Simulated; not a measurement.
# YCo2 (Fd-3m): cell relaxations under several functionals in Python

Wanted for YCo2 (Fd-3m): cell relaxations under several functionals.

Program: an electronic-structure code through its Python package. The levels of theory stand in the script. These are calculated values, not measurements.

**1. The structure**

The structure is cubic, space group Fd-3m (No. 227). Conventional cell: a = 7.215 Å, b = 7.215 Å, c = 7.215 Å, α = 90.00°, β = 90.00°, γ = 90.00°. Around Y (site symmetry -43m) lie 12 Co at 2.99 Å and 4 Y at 3.12 Å. Co (site symmetry -3m) has 6 Co at 2.55 Å and 6 Y at 2.99 Å in its first shell of neighbours.

The script holds or builds the structure itself.

**2. The code**

lattice_yco2.py

```python
"""How the lattice of YCo2 depends on the functional."""

import warnings

import dft as az
import numpy as np

FILLING = "Gaussian"
SMEARING_WIDTH = 0.1
MESH = (7, 7, 7)
FMAX = 0.005

def edges_and_angles(cell):
    cell = np.asarray(cell)
    a, b, c = np.linalg.norm(cell, axis=1)
    cosines = cell[1] @ cell[2] / (b * c), cell[0] @ cell[2] / (a * c), cell[0] @ cell[1] / (a * b)
    return (a, b, c, *np.degrees(np.arccos(cosines)))

warnings.simplefilter("ignore", az.DeckWarning)

lattice = az.Lattice.of(
    (0.0, 3.6075, 3.6075),
    (3.6075, 0.0, 3.6075),
    (3.6075, 3.6075, 0.0),
)
sites = [
    ("Y", (0.0, 0.0, 0.0), 0.0),
    ("Y", (0.25, 0.25, 0.25), 0.0),
    ("Co", (0.625, 0.625, 0.625), 2.5),
    ("Co", (0.125, 0.625, 0.625), -2.5),
    ("Co", (0.625, 0.625, 0.125), 2.5),
    ("Co", (0.625, 0.125, 0.625), -2.5),
]
structure = az.Crystal(lattice=lattice)
for symbol, position, moment in sites:
    structure = structure.atom(symbol, position, moment=moment or None)

setup = (
    structure.calculation()
    .occupations(FILLING, width=SMEARING_WIDTH)
    .kpoints(mesh=MESH)
    .spin("collinear")
    .basis(34 * az.Ry)
    .relax(cell=True, force_tolerance=FMAX)
)

levels = [("lda", "none"), ("blyp", "d3bj"), ("pbesol", "none")]
print("level            a       b       c    alpha   beta  gamma  V/atom  steps")
for name, dispersion in levels:
    seen = []
    run = setup.functional(name, dispersion=dispersion).session().plan()
    res = run.execute(on_event=lambda e: seen.append(e) if e["event"] == "relax_step" else None)
    cell = res.lattice.cell_ang
    label = name if dispersion == "none" else f"{name}+{dispersion}"
    print("{:13s} {:7.4f} {:7.4f} {:7.4f} {:6.2f} {:6.2f} {:6.2f}".format(label, *edges_and_angles(cell)), f"{abs(np.linalg.det(cell)) / len(res.lattice.sites):7.3f} {len(seen):5d}")
```

**3. What the engine is handed**

The package turns the script's settings into the engine's input (first run):

```yaml
crystal:
  lattice:
    - [0.0, 3.6075, 3.6075]
    - [3.6075, 0.0, 3.6075]
    - [3.6075, 3.6075, 0.0]
  atoms:
    - { symbol: "Y", position: [0.0, 0.0, 0.0] }
    - { symbol: "Y", position: [0.25, 0.25, 0.25] }
    - { symbol: Co, position: [0.625, 0.625, 0.625], spin: 2.5 }
    - { symbol: Co, position: [0.125, 0.625, 0.625], spin: -2.5 }
    - { symbol: Co, position: [0.625, 0.625, 0.125], spin: 2.5 }
    - { symbol: Co, position: [0.625, 0.125, 0.625], spin: -2.5 }
basis:
  ecutwfc: 462.593566181796
kpoints:
  mp_grid:
    grid: [7, 7, 7]
hamiltonian:
  xc: lda
  dispersion: none
magnetization:
  spin_polarized: true
scf:
  occupations:
    method: gaussian
    width: 0.1
relax:
  f_tol: 0.005
  cell: {}
```

**4. The run**

Command:

```
$ python lattice_yco2.py
```

Standard output:

```text
level            a       b       c    alpha   beta  gamma  V/atom  steps
RunWarning: the starting moments were not kept: 2 of 4 ended reversed and 2 kept their direction, counting a site from 0.1 μB. The largest reversed, site 4 (counted from 0, in the order of the report's site_moments_mub), started with +2.5 μB and closes at -1.1e0 μB in its sphere. The starting moments cancel, and the net magnetisation is 3.7e0 μB in size, over 0.1 of its absolute magnetisation of [...]
lda            4.8938  4.8938  4.8938  60.00  60.00  60.00  13.813     5
blyp+d3bj      4.9865  4.9865  4.9865  60.00  60.00  60.00  14.613     4
pbesol         4.9865  4.9865  4.9865  60.00  60.00  60.00  14.612     5
```

(Warnings from the package without file and line, shortened, repeats left out.)

Wall time 18 min (1 thread of Arm Neoverse V2, shared host); peak memory 0.94 GiB.

**5. What changed from run to run**

The engine's inputs for the other runs:

Run 2, against run 1:

```diff
@@ -19,2 +19,2 @@
-  xc: lda
-  dispersion: none
+  xc: blyp
+  dispersion: d3bj
```

Run 3, against run 1:

```diff
@@ -19 +19 @@
-  xc: lda
+  xc: pbesol
```

**6. Run by run**

The 3 runs, in the order started:

```csv
run,functional,dispersion,energy (eV/atom),final volume (Å³/atom),pressure (GPa),moment (μB/cell),SCF cycles in all,CPU time (s)
1,lda,none,-4623.9464,13.81,-0.02,0.00,76,370
2,blyp,d3bj,-4711.1437,14.61,-0.04,3.00,75,360
3,pbesol,none,-4660.5490,14.61,-0.01,-3.43,87,380
```

Energies are free energies F = E - TS of the smeared occupations. Totals under unlike functionals or potentials can't be compared directly.

**7. Path of the relaxation of run 1**

The steps of the relaxation:

| step | energy from step 1 (eV/cell) | largest force component (eV/Å) | pressure (GPa) | volume (Å³) |
| --- | --- | --- | --- | --- |
| 1 | 0.0000 | 0.0000 | -12.84 | 93.90 |
| 2 | -0.5203 | 0.0001 | 0.17 | 82.79 |
| 3 | -0.5203 | 0.0003 | -0.08 | 82.92 |
| 4 | -0.5204 | 0.0002 | 0.00 | 82.88 |
| 5 | -0.5189 | 0.0002 | -0.02 | 82.88 |

Step 1 is the start. Step 5 repeats the geometry before it on a plane-wave basis chosen anew for that cell, so its energy need not be comparable with the rows above.

Lengths and angles in the start's conventional setting:

|  | before | after | change |
| --- | --- | --- | --- |
| a (Å) | 7.215 | 6.921 | -4.1 % |
| b (Å) | 7.215 | 6.921 | -4.1 % |
| c (Å) | 7.215 | 6.921 | -4.1 % |
| volume (Å³/atom) | 15.65 | 13.81 | -11.7 % |
| shortest distance (Å) | 2.551 | 2.447 | -4.1 % |
| space group (0.01 Å) | Fd-3m | Fd-3m | same |

**8. The relaxation of run 3, step by step**

Relaxation path:

```csv
step,energy from step 1 (eV/cell),largest force component (eV/Å),pressure (GPa),volume (Å³)
1,0.0000,0.0000,-7.79,93.90
2,-0.1585,0.0000,0.91,87.05
3,-0.1600,0.0000,-0.06,87.71
4,-0.1600,0.0001,0.00,87.67
5,-0.1580,0.0001,-0.01,87.67
```

Step 1 is the start. Step 5 repeats the geometry before it on a plane-wave basis chosen anew for that cell, so its energy need not be comparable with the rows above.

Lengths and angles in the start's conventional setting:

|  | before | after | change |
| --- | --- | --- | --- |
| a (Å) | 7.215 | 7.052 | -2.3 % |
| b (Å) | 7.215 | 7.052 | -2.3 % |
| c (Å) | 7.215 | 7.052 | -2.3 % |
| volume (Å³/atom) | 15.65 | 14.61 | -6.6 % |
| shortest distance (Å) | 2.551 | 2.493 | -2.3 % |
| space group (0.01 Å) | Fd-3m | Fd-3m | same |

**9. Outcome**

```
      quantity                                     value
 runs compared                                         3
relaxed volume  13.81 (lda) to 14.61 Å³/atom (blyp d3bj)
```

What this shows: From smallest to largest: LDA (13.81 Å³ an atom, -11.7 % against the start), PBEsol (14.61 Å³ an atom, -6.6 % against the start) and BLYP+D3BJ (14.61 Å³ an atom, -6.6 % against the start). The spread is 5.8 % in volume. In run 1, the volume shrank by 11.7 % over 3 moves, and the space group stayed Fd-3m. In run 3, over 3 moves the cell shrank by 6.6 % in volume, and the space group stayed Fd-3m. Caveats:
- The SCF didn't keep the moments it started from (some shrank, vanished or turned); what is printed is the state reached.
- BLYP and dispersion corrections can be off by several per cent in the lattices of metals, and by several GPa in the pressure at a fixed cell.
- For a metal this k-point mesh is coarse: on a finer one energies can move by several to tens of meV an atom and pressures by half a GPa or more, differences at one mesh by less.
- Edges and angles that the script prints are those of the cell as typed, here a primitive one.
- The script silences the warnings on its input, which a real study should read. The starting moments were not kept in at least one run, so it stands on a weaker or other magnetic state than the one typed.
